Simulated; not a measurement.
# GaAs: the cost of one run

Program: an electronic-structure code. Level of theory: DFT PBEsol, scalar-relativistic, plane waves, PAW. These are calculated values, not measurements.

6 further runs of the same task are left out: 4 that didn't finish, 2 set aside as unsound or not needed.

### 1 The system as given

The structure is cubic, space group F-43m (No. 216). Conventional cell: a = 5.438 Å, b = 5.438 Å, c = 5.438 Å, α = 90.00°, β = 90.00°, γ = 90.00°. Around Ga (site symmetry -43m) lie 4 P at 2.35 Å. Around P (site symmetry -43m) lie 4 Ga at 2.35 Å.

As a file:

```
Ga P
1.0
     0.00000    2.71923    2.71923
     2.71923    0.00000    2.71923
     2.71923    2.71923    0.00000
Ga P
1 1
Direct
  0.00000 0.00000 0.00000
  0.75000 0.75000 0.75000
```

This cell was relaxed beforehand with the same method: volume 20.11 Å³/atom, gap on the mesh 1.50 eV.

### 2 The film's bulk: GaAs

Relaxed beforehand at this level: -4278.4300 eV/atom, gap on the mesh 0.42 eV.

```
Ga As
1.0
     0.00000   -2.82914   -2.82914
     2.82914    0.00000   -2.82914
     2.82914   -2.82914    0.00000
Ga As
1 1
Direct
  0.00000 0.00000 0.00000
  0.75000 0.75000 0.75000
```


### 3 The film's bulk on the base's lattice

The (110) plane of GaAs is fitted to the (110) plane of GaP, a strain of -3.9 % along x and -3.9 % along y; the third vector and the atoms relax.

Contents of input.yaml:

```yaml
crystal:
  lattice:
    - [3.8455650115, 0.0, 0.0]
    - [0.0, 5.4384501943, 0.0]
    - [1.9227825058, -2.7192250972, 2.0979239423]
  atoms:
    - { symbol: Ga, position: [0.0, 0.0, 0.0] }
    - { symbol: As, position: [0.5, 0.75, 0.0] }
basis:
  ecutwfc: 420
kpoints:
  mp_grid: { grid: [9, 7, 16] }
hamiltonian:
  xc: pbesol
scf:
  occupations: { method: gaussian, width: 0.02 }
output:
  forces: true
  stress: true
  eigenvalues: true
relax:
  adjacent_minimum: "off"
  f_tol: 0.01
  max_steps: 50
  cell: { fix: [a, b, gamma], stress_tol: 0.1 }
```

Started as:

```console
dft run input.yaml --threads 2 --pin off --max-ram 5120MiB --backend cpu --events-out ev --progress --plain --runs-dir out
```

**Question.** How long does this run take on 2 threads of Arm Neoverse V2, shared host, and how much memory does it need?

About 84 s, with a peak of 0.72 GiB.
